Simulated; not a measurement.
# LaCu2Sn2 (P4/nmm): melt, quench and glass

What does a liquid and a glass of the formula of LaCu2Sn2 (P4/nmm) look like? Random packing, a short run at 2400 K, a quench and a relaxation.

Program: an electronic-structure code. Level of theory: DFT PBE, scalar-relativistic, plane waves, PAW. These are calculated values, not measurements.

## 1. The system as given

The cell holds 20 atoms (Cu8La4Sn8): a = 7.958 Å, b = 7.958 Å, c = 7.958 Å, α = 90.00°, β = 90.00°, γ = 90.00°.

The coordinates of this cell stand in the input of its own run.

The host was relaxed before at PBE: a = 4.537 Å, b = 4.537 Å, c = 10.648 Å, α = 90.00°, β = 90.00°, γ = 90.00° (conventional cell), 21.914 Å³/atom.

## 2. Relaxing the overlaps of the random packing

input.yaml

```yaml
crystal:
  lattice:
    - [7.9582499773, 0.0, 0.0]
    - [0.0, 7.9582499773, 0.0]
    - [0.0, 0.0, 7.9582499773]
  atoms:
    - { symbol: Cu, position: [0.825633769, 0.1618709951, 0.9406059699] }
    - { symbol: Cu, position: [0.1140563543, 0.9996753243, 0.4928821879] }
    - { symbol: Cu, position: [0.4361990935, 0.7723881062, 0.2775159922] }
    - { symbol: Cu, position: [0.6761077837, 0.5298281169, 0.1587172224] }
    - { symbol: Cu, position: [0.1848024644, 0.3892178775, 0.0801912019] }
    - { symbol: Cu, position: [0.5041509408, 0.1040010991, 0.0485710283] }
    - { symbol: Cu, position: [0.1551849254, 0.7475438251, 0.8019585407] }
    - { symbol: Cu, position: [0.5465075982, 0.1900384088, 0.7402559718] }
    - { symbol: La, position: [0.0913569492, 0.3671028095, 0.6992105064] }
    - { symbol: La, position: [0.5612393794, 0.8160042111, 0.6930333739] }
    - { symbol: La, position: [0.7718630638, 0.279656944, 0.417117434] }
    - { symbol: La, position: [0.8024579652, 0.8499733775, 0.3721076625] }
    - { symbol: Sn, position: [0.9387915353, 0.9189400784, 0.7404104984] }
    - { symbol: Sn, position: [0.3017603513, 0.5766870633, 0.4251047884] }
    - { symbol: Sn, position: [0.5069608812, 0.5248408647, 0.9442925564] }
    - { symbol: Sn, position: [0.1683025008, 0.8683662079, 0.1101267605] }
    - { symbol: Sn, position: [0.2628839421, 0.2263814079, 0.3094240943] }
    - { symbol: Sn, position: [0.9224121241, 0.5076486407, 0.0757569305] }
    - { symbol: Sn, position: [0.2629598137, 0.1403798989, 0.9045261409] }
    - { symbol: Sn, position: [0.7177997197, 0.4838926614, 0.6993795153] }
basis:
  ecutwfc: 420
kpoints:
  mp_grid: { grid: [1, 1, 1] }
hamiltonian:
  xc: pbe
scf:
  occupations: { method: gaussian, width: 0.1 }
  convergence: { dr2_threshold: 0.0001 }
output:
  forces: true
  stress: false
  eigenvalues: true
relax:
  adjacent_minimum: "off"
  f_tol: 0.3
  max_steps: 10
```

On the command line:

```console
$ dft run input.yaml --threads 8 --pin off --max-ram 14336MiB --backend cpu --events-out ev --progress --plain --runs-dir out
```

The program printed, shortened:

```text
Warning: scf.convergence.dr2_threshold = 1e-4 eV is looser than this run's default, which is 1e-7 eV or tighter. The error in the forces grows as the threshold's square root, so leave the key out unless less accurate forces are enough
Warning: RAYON_NUM_THREADS=8 ignored (pool sized by the plan → 8); use --threads N
[...]
Pseudopotentials: kind: paw
Pseudopotential: Cu, paw, valence charge 19, recommended cutoff 420 eV (normal), Cu.paw
Pseudopotential: La, paw, valence charge 11, recommended cutoff 420 eV (normal), La.paw
Pseudopotential: Sn, paw, valence charge 14, recommended cutoff 420 eV (normal), Sn.paw
Functional definition: PBE
[...]
Crystal: 20 atoms, lattice volume = 504.026 Å³
Basis set: ecut = 420 eV, 9795 PW (Γ), exchange–correlation on 108×108×108 points (8 copies of the dense FFT grid, shifted against one another)
[...]
Symmetry: 1 space group operations
Space group: P1 (ITA 1), of the structure as read, at distance tolerance 8.0e-5 Å
k-points: 1
[...]
SCF iter   1: F=—  HF=-126187.629883 eV  |F-HF|=—  |Δ(HF+E_count)|=         —  Δρ=9.70e-3  dr2=2.02e0  ethr=1.77e-3  ⟨swp⟩=6.0  Hψ=723  notcnv=0
[...]
relax step   1: F+E_penalty+E_count = -126187.34143417 eV  Δ(F+E_penalty+E_count) = +0.000e0 eV  max|allowed force component| = 5.988e0 eV/Å  Δτ_max = 0.0000 Å  (7 SCF iters, accepted)
[...]
relax step   4: F+E_penalty+E_count = -126195.69580596 eV  Δ(F+E_penalty+E_count) = -1.304e0 eV  max|allowed force component| = 8.565e-1 eV/Å  Δτ_max = 0.1951 Å  (7 SCF iters, accepted)
[...]
relax step   5: F+E_penalty+E_count = -126196.58032823 eV  Δ(F+E_penalty+E_count) = -8.845e-1 eV  max|allowed force component| = 5.340e-1 eV/Å  Δτ_max = 0.1950 Å  (7 SCF iters, accepted)
[...]
SCF iter   4: F=—  HF=-126197.221487 eV  |F-HF|=—  |Δ(HF+E_count)|=   6.47e-2  Δρ=1.54e-3  dr2=1.14e-2  ethr=8.63e-5  ⟨swp⟩=2.0  Hψ=372  notcnv=0  defer=22
```

## 3. More of the same log: atoms packed at random, overlaps relaxed

Output, continued, shortened:

```text
SCF iter   5: F=—  HF=-126197.222081 eV  |F-HF|=—  |Δ(HF+E_count)|=   5.93e-4  Δρ=1.13e-3  dr2=5.27e-3  ethr=3.71e-6  ⟨swp⟩=2.0  Hψ=316  notcnv=0  defer=22
[...]
relax step   6: F+E_penalty+E_count = -126197.22155301 eV  Δ(F+E_penalty+E_count) = -6.412e-1 eV  max|allowed force component| = 3.174e-1 eV/Å  Δτ_max = 0.1951 Å  (9 SCF iters, accepted)
[...]
    - { symbol: Sn, position: [0.11247680812867918, 0.8048879390886381, 0.13825647818543374] }
    - { symbol: Sn, position: [0.38906499535264233, 0.1870458448609293, 0.348717355323163] }
    - { symbol: Sn, position: [0.8851642193479169, 0.4763564202897627, 0.06443002478480565] }
    - { symbol: Sn, position: [0.26085750367456234, 0.07239729675635012, 0.9220916974620145] }
    - { symbol: Sn, position: [0.7121406468261551, 0.5319026897400588, 0.6849272181404011] }
```

Run time: 13 s. Hardware: 8 threads of Arm Neoverse V2, shared host; peak memory 0.69 GiB.

The steps of the relaxation:

```tsv
step	energy from step 1 (eV/cell)	largest force component (eV/Å)
1	0.0000	5.9876
2	-4.4193	2.6605
3	-7.0506	1.1338
4	-8.3544	0.8565
5	-9.2389	0.5340
6	-9.8801	0.3174
7	-10.2960	0.3623
8	-10.5463	0.2905
```

Step 1 is the start.

The atom that moved most is Sn17, by 1.10 Å.

## 4. The hot run at 2400 K

input.yaml

```yaml
crystal:
  lattice:
    - [7.9582499773, 0.0, 0.0]
    - [0.0, 7.9582499773, 0.0]
    - [0.0, 0.0, 7.9582499773]
  atoms:
    - { symbol: Cu, position: [0.8466770463, 0.1601148424, 0.9474767204] }
    - { symbol: Cu, position: [0.1362738432, 1.0109343671, 0.457414835] }
    - { symbol: Cu, position: [0.443163139, 0.8297097264, 0.2130786762] }
    - { symbol: Cu, position: [0.5751350764, 0.5083709591, 0.2080347464] }
    - { symbol: Cu, position: [0.1805958751, 0.320520558, 0.1253058138] }
    - { symbol: Cu, position: [0.5795673282, 0.0992881852, 0.0912496759] }
    - { symbol: Cu, position: [0.1964710635, 0.7686149753, 0.7853803983] }
    - { symbol: Cu, position: [0.5584549101, 0.2535780494, 0.7916019518] }
    - { symbol: La, position: [0.1122004956, 0.3943554103, 0.720405823] }
    - { symbol: La, position: [0.5112844658, 0.9063341284, 0.6635086555] }
    - { symbol: La, position: [0.8046055587, 0.2278494187, 0.3968347242] }
    - { symbol: La, position: [0.7888613118, 0.7902424249, 0.3458646933] }
    - { symbol: Sn, position: [0.9384544372, 0.958221912, 0.7036906856] }
    - { symbol: Sn, position: [0.2915275009, 0.5995785616, 0.4145069925] }
    - { symbol: Sn, position: [0.42845493, 0.5541342088, 0.9084112108] }
    - { symbol: Sn, position: [0.1124768081, 0.8048879391, 0.1382564782] }
    - { symbol: Sn, position: [0.3890649954, 0.1870458449, 0.3487173553] }
    - { symbol: Sn, position: [0.8851642193, 0.4763564203, 0.0644300248] }
    - { symbol: Sn, position: [0.2608575037, 0.0723972968, 0.9220916975] }
    - { symbol: Sn, position: [0.7121406468, 0.5319026897, 0.6849272181] }
basis:
  ecutwfc: 420
kpoints:
  mp_grid: { grid: [1, 1, 1] }
hamiltonian:
  xc: pbe
scf:
  occupations: { method: gaussian, width: 0.1 }
  convergence: { dr2_threshold: 1.0e-06 }
output:
  forces: true
  stress: true
  eigenvalues: true
md:
  timestep: 3.0
  n_steps: 240
  ensemble: nvt_langevin
  friction: 0.04
  temperature: 2400
  initial_velocities: maxwell_boltzmann
  seed: 221387
```

On the command line:

```console
$ dft run input.yaml --threads 8 --pin off --max-ram 14336MiB --backend cpu --events-out ev --progress --plain --runs-dir out
```

The program printed, shortened:

```text
Warning: md: disabling space-group detection — thermal motion breaks the input geometry's symmetry, so no spatial operation reduces the k-mesh or symmetrises the density; time reversal is kept, so that k and −k are solved as one point where they differ and the mesh holds both, and exact [...]
Warning: scf.convergence.dr2_threshold = 1e-6 eV is looser than this run's default, which is 1e-7 eV or tighter. The error in the forces grows as the threshold's square root, so leave the key out unless less accurate forces are enough
Warning: output.stress: scf.convergence.dr2_threshold = 1e-6 eV is looser than the 2e-9 eV advised for a printed stress (1e-10 eV for each atom of the cell: 20). What an SCF threshold leaves in a stress goes as its square root, and in the free energy as the threshold itself, and one [...]
Warning: RAYON_NUM_THREADS=8 ignored (pool sized by the plan → 8); use --threads N
[...]
md step     0: t =     0.00 fs  T =  2280.0 K  F+E_penalty+E_count = -126197.88784116 eV  E_kin = 5.894256 eV  P_inst = -0.6018 GPa  (13 SCF iters)
[...]
md step     8: t =    24.00 fs  T =  2539.2 K  F+E_penalty+E_count = -126196.66761126 eV  E_kin = 6.564362 eV  P_inst = 0.0266 GPa  (7 SCF iters)
[...]
md step    16: t =    48.00 fs  T =  2023.5 K  F+E_penalty+E_count = -126194.72398512 eV  E_kin = 5.231167 eV  P_inst = 1.6441 GPa  (8 SCF iters)
[...]
md step    24: t =    72.00 fs  T =  1554.8 K  F+E_penalty+E_count = -126195.51196538 eV  E_kin = 4.019461 eV  P_inst = 0.9154 GPa  (7 SCF iters)
[...]
md step    30: t =    90.00 fs  T =  1597.9 K  F+E_penalty+E_count = -126195.79744802 eV  E_kin = 4.130967 eV  P_inst = 0.8182 GPa  (7 SCF iters)
md step    31: t =    93.00 fs  T =  1671.0 K  F+E_penalty+E_count = -126195.79629425 eV  E_kin = 4.319746 eV  P_inst = 0.8437 GPa  (6 SCF iters)
```

## 5. More of the same log: melt, thermostat set to 2400 K

The log, continued, shortened:

```text
md step    32: t =    96.00 fs  T =  1673.3 K  F+E_penalty+E_count = -126195.80568987 eV  E_kin = 4.325780 eV  P_inst = 0.7940 GPa  (7 SCF iters)
[...]
md step    63: t =   189.00 fs  T =  1843.3 K  F+E_penalty+E_count = -126195.43453040 eV  E_kin = 4.765365 eV  P_inst = 0.7438 GPa  (6 SCF iters)
[...]
md step    94: t =   282.00 fs  T =  3113.7 K  F+E_penalty+E_count = -126195.35483995 eV  E_kin = 8.049602 eV  P_inst = 1.3395 GPa  (8 SCF iters)
[...]
md step   156: t =   468.00 fs  T =  2147.9 K  F+E_penalty+E_count = -126193.62089714 eV  E_kin = 5.552846 eV  P_inst = 1.7808 GPa  (9 SCF iters)
md step   157: t =   471.00 fs  T =  2216.4 K  F+E_penalty+E_count = -126193.51881825 eV  E_kin = 5.729755 eV  P_inst = 1.9550 GPa  (8 SCF iters)
md step   158: t =   474.00 fs  T =  2619.4 K  F+E_penalty+E_count = -126193.45224964 eV  E_kin = 6.771661 eV  P_inst = 2.2587 GPa  (8 SCF iters)
```

## 6. More of the same log: melt, thermostat set to 2400 K

The log, continued, shortened:

```text
md step   159: t =   477.00 fs  T =  2791.7 K  F+E_penalty+E_count = -126193.38188630 eV  E_kin = 7.217091 eV  P_inst = 2.4250 GPa  (8 SCF iters)
[...]
md step   179: t =   537.00 fs  T =  2336.6 K  F+E_penalty+E_count = -126192.68378040 eV  E_kin = 6.040625 eV  P_inst = 3.3872 GPa  (7 SCF iters)
[...]
md step   199: t =   597.00 fs  T =  2395.9 K  F+E_penalty+E_count = -126194.32903453 eV  E_kin = 6.193764 eV  P_inst = 2.0785 GPa  (9 SCF iters)
[...]
  atom   7  Cu    -0.48093761    -0.40445221     0.68540910
  atom   8  Cu    -0.43291408    -1.11501611     1.39795094
[...]
--- Stress (GPa, compression-positive) ---
        4.213395      -0.071030      -2.183442
       -0.071030      -2.132480      -0.175049
       -2.183442      -0.175049       1.601006
  P = ⅓ Tr σ = 1.2273 GPa (12.273 kbar)
--- Band table (eV) ---
[...]
--- MD trajectory: 240 steps, t = 0.0 → 720.0 fs ---
  final state: T = 2045.3 K   F+E_penalty+E_count = -126194.34045401 eV   E_kin = 5.287422 eV
```

Run time: 6.5 min. Hardware: 8 threads of Arm Neoverse V2, shared host; peak memory 0.74 GiB.

## 7. The trajectory

The trajectory, every 10 steps (energies from step 0); msd is the mean square displacement from the start, the centre of mass held:

```tsv
time (fs)	T (K)	potential energy change (meV/atom)	pressure (GPa)	msd Cu (Å²)	msd Sn (Å²)	msd La (Å²)
0.0	2280	0.0	-0.6	0.000	0.000	0.000
30.0	2318	88.8	0.4	0.050	0.042	0.022
60.0	1952	137.4	1.3	0.109	0.096	0.054
90.0	1598	104.5	0.8	0.167	0.116	0.045
120.0	2465	112.7	1.0	0.246	0.161	0.071
150.0	2026	122.7	1.1	0.298	0.231	0.100
180.0	1654	131.9	0.8	0.289	0.271	0.114
210.0	2115	113.5	0.6	0.373	0.310	0.112
240.0	2903	174.7	2.5	0.519	0.400	0.100
270.0	3397	148.0	2.0	0.501	0.485	0.108
300.0	1782	133.2	0.9	0.558	0.442	0.164
330.0	2496	133.7	1.5	0.680	0.425	0.169
360.0	1988	167.2	1.5	0.741	0.406	0.178
390.0	2461	144.8	1.3	0.748	0.377	0.208
420.0	2282	141.0	1.0	0.785	0.413	0.169
450.0	1976	174.5	0.9	0.857	0.516	0.158
480.0	2885	228.9	2.5	0.928	0.657	0.149
510.0	2970	289.9	3.9	0.929	0.732	0.138
540.0	2058	260.7	3.3	0.764	0.734	0.148
570.0	1715	220.4	2.6	0.683	0.718	0.151
600.0	2385	178.4	2.1	0.600	0.707	0.223
630.0	1805	202.1	2.1	0.664	0.742	0.296
660.0	1660	217.5	2.5	0.834	0.686	0.287
690.0	2448	176.6	2.3	0.834	0.609	0.318
720.0	2045	177.4	2.3	0.872	0.587	0.472
```

time (fs), T (K) and a bar:
```
      0.0       2280 ##############
     30.0       2318 ###############
     63.0       1677 ##
     93.0       1671 ##
    126.0       1821 #####
    156.0       1842 #####
    189.0       1843 #####
    219.0       1914 #######
    249.0       2758 #######################
    282.0       3114 ##############################
    312.0       2539 ###################
    345.0       2105 ##########
    375.0       2279 ##############
    408.0       2060 ##########
    438.0       2251 #############
    471.0       2216 #############
    501.0       2624 #####################
    531.0       2121 ###########
    564.0       1568 
    594.0       2388 ################
    627.0       2081 ##########
    657.0       1891 ######
    690.0       2448 #################
    720.0       2045 #########
```

Pair distribution over the second half of the run:

```tsv
r (Å)	g Cu–Cu	g Cu–Sn	g Sn–Sn
0.68	0.00	0.00	0.00
0.84	0.00	0.00	0.00
1.00	0.00	0.00	0.00
1.16	0.00	0.00	0.00
1.32	0.00	0.00	0.00
1.48	0.00	0.00	0.00
1.64	0.00	0.00	0.00
1.80	0.00	0.00	0.00
1.96	0.15	0.00	0.00
2.12	0.62	0.09	0.00
2.28	1.32	0.54	0.00
2.44	1.59	1.96	0.13
2.60	1.88	2.81	0.35
2.76	1.95	2.55	0.99
2.92	1.53	2.74	1.41
3.08	0.76	1.74	1.04
3.24	0.80	1.12	1.36
3.40	0.58	0.88	1.08
3.56	0.31	0.91	0.45
3.72	0.63	0.74	0.88
3.88	0.77	0.83	0.67
```

First peaks of g(r) (not always the tallest), and, where a minimum follows, the mean number of second-named atoms round a first-named one up to the next minimum:

```tsv
pair	peak (Å)	height	minimum (Å)	neighbours
Cu–Cu	2.52	1.9	3.56	2.4
Cu–Sn	2.60	2.8	-	-
Sn–Sn	2.92	1.4	3.56	1.8
```

## 8. Snapshots as a file

Positions (Å) and forces (eV/Å):

```xyz
20
Lattice="7.958 0.000 0.000 0.000 7.958 0.000 0.000 0.000 7.958" Properties=species:S:1:pos:R:3:forces:R:3 pbc="T T T" time_fs=144.0 T=2342 dE=2.3207
Cu    6.756    0.866    7.704    1.183   -0.228   -0.839
Cu    1.234    7.894    3.204    0.265    0.361    0.031
Cu    3.231    7.201    1.612   -0.470   -1.678    0.515
Cu    4.240    3.999    2.090   -0.246    0.689    0.021
Cu    1.168    3.106    1.291    0.303   -0.884   -0.744
Cu    4.873    0.564    0.925    1.179    0.402   -0.762
Cu    1.737    5.791    6.234    0.235    0.236   -0.325
Cu    4.812    2.248    6.108    0.003   -0.527    0.336
La    0.813    3.009    5.723    0.355   -0.999    1.110
La    3.901    7.305    5.069    1.447   -0.578   -0.533
La    6.492    2.067    3.199    0.125   -0.967    0.251
La    6.670    6.062    2.628   -1.484    0.477    0.075
Sn    7.766    7.461    5.418   -0.237    1.045   -0.146
Sn    1.674    4.606    3.198    0.722    0.561    0.390
Sn    3.786    4.452    7.363    0.032    0.137   -0.541
Sn    0.943    6.543    0.603   -0.538   -0.201   -0.460
Sn    3.377    1.600    2.560   -1.359    0.476    1.430
Sn    6.655    3.470    0.287    0.237   -0.206   -0.329
Sn    2.486    0.839    7.470   -0.063    0.583    0.179
Sn    6.095    4.427    5.306   -1.689    1.300    0.339
20
Lattice="7.958 0.000 0.000 0.000 7.958 0.000 0.000 0.000 7.958" Properties=species:S:1:pos:R:3:forces:R:3 pbc="T T T" time_fs=288.0 T=2029 dE=2.6241
Cu    6.971    0.655    7.330   -0.213    0.334   -0.137
Cu    0.945    8.195    3.212    0.758    0.052   -0.013
Cu    3.117    6.536    1.691   -0.043   -0.091   -0.140
Cu    4.563    4.141    2.019   -0.862    0.385    0.500
Cu    1.201    3.893    0.598   -0.063    0.350    0.453
Cu    5.072    0.799    0.729   -0.620   -0.627    0.268
Cu    2.391    6.138    6.582   -0.874    0.325   -0.072
Cu    4.803    1.908    6.460    0.160    0.423   -0.266
La    1.205    2.760    5.721   -0.430    0.390    0.145
La    4.004    7.499    4.851    0.270   -0.912    0.131
La    6.244    1.694    3.126    0.484   -0.044    1.558
La    6.544    6.487    2.567   -0.801   -0.428    0.269
Sn    8.229    7.317    5.534   -0.237    0.462   -1.877
Sn    1.961    4.510    3.282    0.225    0.361   -1.006
Sn    3.936    4.432    7.281    0.332   -0.497   -0.671
Sn    0.466    6.521    0.249    0.378   -0.889    1.048
Sn    3.038    1.577    2.440    0.156    0.514    1.388
Sn    6.378    3.244    0.464    1.792    0.486   -0.899
Sn    2.515    0.894    7.817    0.056   -1.225   -0.767
Sn    6.299    4.327    5.267   -0.468    0.631    0.089
20
Lattice="7.958 0.000 0.000 0.000 7.958 0.000 0.000 0.000 7.958" Properties=species:S:1:pos:R:3:forces:R:3 pbc="T T T" time_fs=432.0 T=2441 dE=2.9518
Cu    7.078    0.702    7.022   -1.703    2.318    1.175
Cu    0.765    8.297    2.643    1.035    0.579    0.997
Cu    2.677    6.400    1.179    1.350   -0.211    1.043
Cu    4.567    4.302    1.921   -0.449   -0.506   -0.175
Cu    1.495    4.150    1.007   -0.179   -0.089   -0.983
Cu    5.205    0.734    0.837   -0.366    0.164   -0.739
Cu    2.169    6.015    6.808   -0.371   -0.082   -0.767
Cu    4.781    1.929    6.262    0.301    0.381   -0.074
La    1.057    2.898    5.538    0.592   -0.475    0.852
La    4.352    7.187    5.048   -1.140   -0.544    0.255
La    6.020    1.528    3.386    0.833    0.680    1.032
La    6.268    6.490    2.658    0.016   -0.685   -0.426
Sn    7.844    7.171    5.447    1.217   -1.045   -2.026
Sn    2.132    4.788    3.333    0.577    1.165    0.290
Sn    4.170    4.465    7.182   -0.320   -0.475    0.058
Sn    0.392    7.032    0.493   -0.288   -0.821   -0.364
Sn    2.916    2.072    2.711   -0.538   -1.253   -0.037
Sn    6.922    3.202    0.645    0.177    0.009   -0.253
Sn    2.820    0.788    7.588   -0.323   -0.162    0.151
Sn    6.145    4.186    5.105   -0.423    1.050   -0.009
20
Lattice="7.958 0.000 0.000 0.000 7.958 0.000 0.000 0.000 7.958" Properties=species:S:1:pos:R:3:forces:R:3 pbc="T T T" time_fs=576.0 T=1761 dE=4.2906
Cu    6.593    0.845    7.299    1.090   -0.027   -0.612
Cu    0.694    8.277    3.067    0.108   -0.385    0.223
Cu    2.850    6.402    0.764    0.990   -2.382    1.014
Cu    4.068    3.867    1.631   -0.033    0.025   -0.556
Cu    1.546    3.712    0.464    1.656    0.677    0.271
Cu    5.020    0.287    0.867    0.172    0.100    0.617
Cu    2.342    5.901    6.198   -2.673    0.503   -0.134
Cu    5.079    2.280    6.355   -0.845   -0.056    0.163
La    1.057    2.966    5.587    0.208   -0.459    0.467
La    4.203    7.453    5.117    0.553    0.850   -0.350
La    5.944    1.952    3.399    0.188   -1.575   -0.379
La    6.172    6.123    2.415    0.065   -0.237   -0.295
Sn    7.629    6.586    5.409    0.710    1.323   -0.322
Sn    2.303    5.156    3.349   -0.115   -0.426   -0.442
Sn    4.223    4.761    6.985    0.531   -1.618    1.607
Sn    0.526    7.282    0.292   -2.155   -1.195    0.498
Sn    2.760    1.936    3.028   -0.132    0.049    0.099
Sn    7.159    3.237    0.810   -1.089   -0.627   -0.525
Sn    2.746    0.721    8.141    0.423    3.760   -1.505
Sn    6.115    4.261    5.082    0.349    1.701    0.164
20
Lattice="7.958 0.000 0.000 0.000 7.958 0.000 0.000 0.000 7.958" Properties=species:S:1:pos:R:3:forces:R:3 pbc="T T T" time_fs=720.0 T=2045 dE=3.5474
Cu    6.584    0.448    6.808    0.727    0.895   -0.615
Cu    0.979    7.871    3.410    0.402    0.384   -0.488
Cu    2.783    6.337    1.243    0.592    0.419   -0.242
Cu    3.890    3.669    1.449    0.376   -0.397    0.224
Cu    1.764    4.183    0.154   -1.143   -0.140    0.936
Cu    4.897    0.480    0.246    0.738   -0.382    1.140
Cu    2.055    6.113    6.514   -0.481   -0.404    0.685
Cu    4.922    2.409    5.942   -0.433   -1.115    1.398
La    1.323    2.515    5.634   -1.272    0.654    0.148
La    3.951    6.983    4.957    1.154    1.267    0.261
La    6.137    1.563    3.773    0.221   -0.143   -1.421
La    5.721    6.009    2.115    0.108    0.274    0.704
Sn    7.825    6.784    5.404   -0.064    0.547   -0.400
Sn    2.289    4.907    3.347   -0.605   -0.915   -0.451
Sn    4.040    4.492    7.080    0.760    0.514   -1.324
Sn    0.388    6.907    0.679   -0.466    0.639   -0.389
Sn    2.907    1.895    3.069    0.022   -0.982   -0.208
Sn    6.754    3.247    0.804    0.670   -0.786   -0.445
Sn    2.669    1.123    8.040   -1.489   -0.482    0.450
Sn    6.254    4.465    4.983    0.181    0.154    0.034
```

[end of part 1 of 4]
